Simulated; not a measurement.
# C3H9InO: reading failed and doubtful runs

4 inputs were typed for C3H9InO. Each is run as it stands; the log then has to tell whether the result can be used.

Computed with an electronic-structure code, Gaussian basis. Level: the settings change from run to run.

## Step 1: The relaxed structure

An earlier PBE0-D4 in a triple-zeta def2 set relaxation fixed the geometry. In takes a core potential in def2 sets; no spin-orbit term is included.

SMILES `C[O][In]([CH3])[CH3]`, 14 atoms, charge 0, spin multiplicity 1.

Atoms are counted from 1 here; the program's logs count them from 0.

Bond lengths: C1–O2 1.393 Å, C1–H6 1.099 Å, C1–H7 1.102 Å, C1–H8 1.099 Å, O2–In3 2.005 Å, In3–C4 2.144 Å, In3–C5 2.135 Å, C4–H9 1.090 Å, C4–H10 1.091 Å, C4–H11 1.091 Å, C5–H12 1.090 Å, C5–H13 1.091 Å, C5–H14 1.091 Å. Angles: O2–C1–H6 110.8°, O2–C1–H7 113.9°, O2–C1–H8 110.8°, H6–C1–H7 107.0°, H6–C1–H8 107.1°, H7–C1–H8 107.0°, C1–O2–In3 124.6°, O2–In3–C4 111.8°, O2–In3–C5 108.5°, C4–In3–C5 139.7°, In3–C4–H9 111.5°, In3–C4–H10 109.5°, In3–C4–H11 109.4°, H9–C4–H10 109.1°, H9–C4–H11 109.1°, H10–C4–H11 108.2°, In3–C5–H12 108.4°, In3–C5–H13 110.7° and more.

## Step 2: Try 1

The input, in.yaml:

```yaml
crystal:
  periodic: [false, false, false]
  atoms:
    - {symbol: C, position_ang: [-1.733228, 0.939028, 1.363983]}
    - {symbol: O, position_ang: [-0.694698, 0.010107, 1.366944]}
    - {symbol: In, position_ang: [0.502904, -0.361946, -0.197233]}
    - {symbol: C, position_ang: [-0.006088, 0.844250, -1.894942]}
    - {symbol: C, position_ang: [1.909209, -1.864236, 0.370168]}
    - {symbol: H, position_ang: [-1.574191, 1.703872, 2.137204]}
    - {symbol: H, position_ang: [-1.854402, 1.470498, 0.406146]}
    - {symbol: H, position_ang: [-2.693194, 0.450819, 1.583631]}
    - {symbol: H, position_ang: [0.634050, 0.622333, -2.748212]}
    - {symbol: H, position_ang: [-1.045971, 0.662354, -2.171387]}
    - {symbol: H, position_ang: [0.098241, 1.899157, -1.635537]}
    - {symbol: H, position_ang: [1.700392, -2.161133, 1.397535]}
    - {symbol: H, position_ang: [1.828586, -2.734507, -0.282639]}
    - {symbol: H, position_ang: [2.928371, -1.480588, 0.304330]}
basis:
  gaussian: {orbitals: def2-mTZVPP, fitting: {mean_field: cc-pVTZ-jkfit}}
hamiltonian: {xc: {name: rPW86-PBE}}
accuracy: high
```

Started as:

```console
$ dft run in.yaml --threads 4 --pin off --events-out ev --progress --plain --max-ram 10444MiB
```

Output:

```text
Functional definition: rPW86-PBE
  name "rPW86-PBE"
  cite "Murray, Lee & Langreth, J. Chem. Theory Comput. 5, 2754 (2009) doi:10.1021/ct900365q"
  cite "Perdew, Burke & Ernzerhof, Phys. Rev. Lett. 77, 3865 (1996) doi:10.1103/PhysRevLett.77.3865"
  parent pbe
  exchange = rpw86_x
  correlation = pbe_c
Error: <dir> the basis set cc-pVTZ-JKFIT has no functions for In
```

It took 0.05 s on 4 threads of AMD EPYC 9R45, shared host.

Diagnosis: Refused before any calculation. The fitting set named has no entry for an element of this molecule. Cure: leave the fitting key out, or name a set that covers all elements and suits the basis.

## Step 3: Try 2

The input, in.yaml:

```yaml
crystal:
  periodic: [false, false, false]
  atoms:
    - {symbol: C, position_ang: [-1.733228, 0.939028, 1.363983]}
    - {symbol: O, position_ang: [-0.694698, 0.010107, 1.366944]}
    - {symbol: In, position_ang: [0.502904, -0.361946, -0.197233]}
    - {symbol: C, position_ang: [-0.006088, 0.844250, -1.894942]}
    - {symbol: C, position_ang: [1.909209, -1.864236, 0.370168]}
    - {symbol: H, position_ang: [-1.574191, 1.703872, 2.137204]}
    - {symbol: H, position_ang: [-1.854402, 1.470498, 0.406146]}
    - {symbol: H, position_ang: [-2.693194, 0.450819, 1.583631]}
    - {symbol: h, position_ang: [0.634050, 0.622333, -2.748212]}
    - {symbol: H, position_ang: [-1.045971, 0.662354, -2.171387]}
    - {symbol: H, position_ang: [0.098241, 1.899157, -1.635537]}
    - {symbol: H, position_ang: [1.700392, -2.161133, 1.397535]}
    - {symbol: H, position_ang: [1.828586, -2.734507, -0.282639]}
    - {symbol: H, position_ang: [2.928371, -1.480588, 0.304330]}
basis:
  gaussian: {orbitals: x2c-TZVPPall}
hamiltonian: {xc: {name: B97M-V}}
accuracy: high
output: {forces: true}
```

The command is unchanged.

Output:

```text
Error: YAML parse error: error: line 12 column 16: `h` is not an element symbol (H … Og, case-exact)
  --> <input>:12:16
   |
10 |     - {symbol: H, position_ang: [-1.854402, 1.470498, 0.406146]}
11 |     - {symbol: H, position_ang: [-2.693194, 0.450819, 1.583631]}
12 |     - {symbol: h, position_ang: [0.634050, 0.622333, -2.748212]}
   |                ^ `h` is not an element symbol (H … Og, case-exact)
13 |     - {symbol: H, position_ang: [-1.045971, 0.662354, -2.171387]}
14 |     - {symbol: H, position_ang: [0.098241, 1.899157, -1.635537]}
   |
```

It took 0.05 s on 4 threads of AMD EPYC 9R45, shared host.

What is wrong: Refused before any calculation. An element symbol is wrong. To mend it, correct the symbol.

## Step 4: Try 3

The input, in.yaml:

```yaml
crystal:
  periodic: [false, false, false]
  atoms:
    - {symbol: C, position_ang: [-1.733228, 0.939028, 1.363983]}
    - {symbol: O, position_ang: [-0.694698, 0.010107, 1.366944]}
    - {symbol: In, position_ang: [0.502904, -0.361946, -0.197233]}
    - {symbol: C, position_ang: [-0.006088, 0.844250, -1.894942]}
    - {symbol: C, position_ang: [1.909209, -1.864236, 0.370168]}
    - {symbol: H, position_ang: [-1.574191, 1.703872, 2.137204]}
    - {symbol: H, position_ang: [-1.854402, 1.470498, 0.406146]}
    - {symbol: H, position_ang: [-2.693194, 0.450819, 1.583631]}
    - {symbol: H, position_ang: [0.634050, 0.622333, -2.748212]}
    - {symbol: H, position_ang: [-1.045971, 0.662354, -2.171387]}
    - {symbol: H, position_ang: [0.098241, 1.899157, -1.635537]}
    - {symbol: H, position_ang: [1.700392, -2.161133, 1.397535]}
    - {symbol: H, position_ang: [1.828586, -2.734507, -0.282639]}
    - {symbol: H, position_ang: [2.928371, -1.480588, 0.304330]}
basis:
  gaussian: {orbitals: def2-TZVP, nuclear_model: gaussian}
total_charge: 1
magnetization: {spin_polarized: true, initial_magnetization: 1}
hamiltonian: {xc: {name: HF}}
correlation: {method: mp2, frozen_orbitals: {C: 9}}
accuracy: high
scf: {lower_state_search: full}
output: {forces: true}
```

The command is unchanged.

Output:

```text
Functional definition: HF
  name "HF"
  cite "Fock, Z. Phys. 61, 126 (1930) doi:10.1007/BF01340294"
  parent pbe
  exchange = exact_x
  correlation = 0
Error: "frozen_orbitals" has no count for O
```

Run time: 0.05 s. Hardware: 4 threads of AMD EPYC 9R45, shared host.

**Diagnosis.** Refused before any calculation. Frozen orbitals are typed for one element alone, and the program wants a count for each. It also asks for charge 1 and multiplicity 2, another species or state than the molecule above. Cure: leave frozen_orbitals out, or give every element a count that its core really has, and set charge and spin to those of the species named.

## Step 5: Try 4

The input, in.yaml:

```yaml
crystal:
  periodic: [false, false, false]
  atoms:
    - {symbol: C, position_ang: [-1.744142, 0.913170, 1.451901]}
    - {symbol: O, position_ang: [-0.661351, 0.044485, 1.466846]}
    - {symbol: In, position_ang: [0.595402, -0.350573, -0.127653]}
    - {symbol: C, position_ang: [0.153269, 0.908784, -2.007358]}
    - {symbol: C, position_ang: [1.854087, -1.847867, 0.410358]}
    - {symbol: H, position_ang: [-1.399998, 1.648885, 2.162435]}
    - {symbol: H, position_ang: [-1.891210, 1.480923, 0.477516]}
    - {symbol: H, position_ang: [-2.675281, 0.632603, 1.517516]}
    - {symbol: H, position_ang: [0.642545, 0.601675, -2.783251]}
    - {symbol: H, position_ang: [-0.985572, 0.752319, -2.035709]}
    - {symbol: H, position_ang: [0.114382, 1.904170, -1.737654]}
    - {symbol: H, position_ang: [1.661769, -2.264913, 1.324153]}
    - {symbol: H, position_ang: [1.836382, -2.804648, -0.410995]}
    - {symbol: H, position_ang: [2.985827, -1.410833, 0.354232]}
basis:
  gaussian: {orbitals: def2-TZVP}
magnetization: {spin_polarized: true, initial_magnetization: 8}
hamiltonian: {xc: {name: BLYP}, dispersion: d3bjatm}
accuracy: high
output: {forces: true}
```

Launched as before.

Output, shortened:

```text
Functional definition: BLYP
  name "BLYP"
  cite "Becke, Phys. Rev. A 38, 3098 (1988) doi:10.1103/PhysRevA.38.3098"
  cite "Lee, Yang & Parr, Phys. Rev. B 37, 785 (1988) doi:10.1103/PhysRevB.37.785"
[...]
4470 factors; integrals over basis functions are off by at most 3.7e-8 eV
[...]
mean field -10451.16943829 eV, -384.0733928001 hartree, gradient 1.6e-8 eV, S^2 20.008632; 10 other end points of the search recorded, 0 dependent functions left out
[...]
reference -10451.16949883 eV, -384.0733950248 hartree; 32, 24 occupied and 196, 204 virtual orbitals, 4470 factors
Total energy: -10451.69871569 eV, -384.0928433856 hartree
Atom 0 at    -1.744142     0.913170     1.451901 Å, force     4.736979     0.194809     0.650810 eV/Å
Atom 1 at    -0.661351     0.044485     1.466846 Å, force    -2.338119     0.323861     3.090384 eV/Å
[...]
Atom 4 at     1.854087    -1.847867     0.410358 Å, force     7.035065    -5.950976    -2.345189 eV/Å
Atom 5 at    -1.399998     1.648885     2.162435 Å, force     0.517230     1.442810     1.424930 eV/Å
Atom 6 at    -1.891210     1.480923     0.477516 Å, force     0.094106     1.108353    -2.196707 eV/Å
Atom 7 at    -2.675281     0.632603     1.517516 Å, force    -6.032800    -2.110106     0.764229 eV/Å
Atom 8 at     0.642545     0.601675    -2.783251 Å, force     3.544005    -2.004431    -4.325955 eV/Å
Atom 9 at    -0.985572     0.752319    -2.035709 Å, force     0.607783    -0.946098     0.508712 eV/Å
Atom 10 at     0.114382     1.904170    -1.737654 Å, force     0.889513     2.659872     0.702257 eV/Å
Atom 11 at     1.661769    -2.264913     1.324153 Å, force    -0.878595    -0.818972     2.871385 eV/Å
Atom 12 at     1.836382    -2.804648    -0.410995 Å, force    -0.612513     2.220814     1.274628 eV/Å
Atom 13 at     2.985827    -1.410833     0.354232 Å, force    -2.133940     0.177853     0.104559 eV/Å
Dipole moment:    -0.206260    -0.014011     0.379095 e Å
```

Wall time 16 s (4 threads of AMD EPYC 9R45, shared host); peak memory 1.7 GiB.

Diagnosis: It ended without an error, which proves nothing about the input. The spin is set far too high for this molecule. Its coordinates are also moved off the relaxed structure (shortest distance 0.97 Å, against 1.09 Å), and have to be restored too. It asks for 8 unpaired electrons; the ground state has 0. Its energy belongs to an excited spin state, not the ground state. Fix: set initial_magnetization back to that of the ground state.

## Step 6: Summary

```csv
try,level,ended,cause,time
1,rPW86-PBE/def2-mTZVPP,refused,the fitting set named has no entry for an element of this molecule,0.05 s
2,B97M-V/x2c-TZVPPall,refused,an element symbol is wrong,0.05 s
3,MP2/def2-TZVP,refused,"frozen orbitals are typed for one element alone, and the program wants a count for each",0.05 s
4,BLYP/def2-TZVP,converged,the spin is set far too high for this molecule,16 s
```

3 refused, 1 converged. A refusal costs next to no computing time. The dangerous case is the input that converges on a wrong geometry, charge, spin, basis or grid: often only a look at the input shows it.
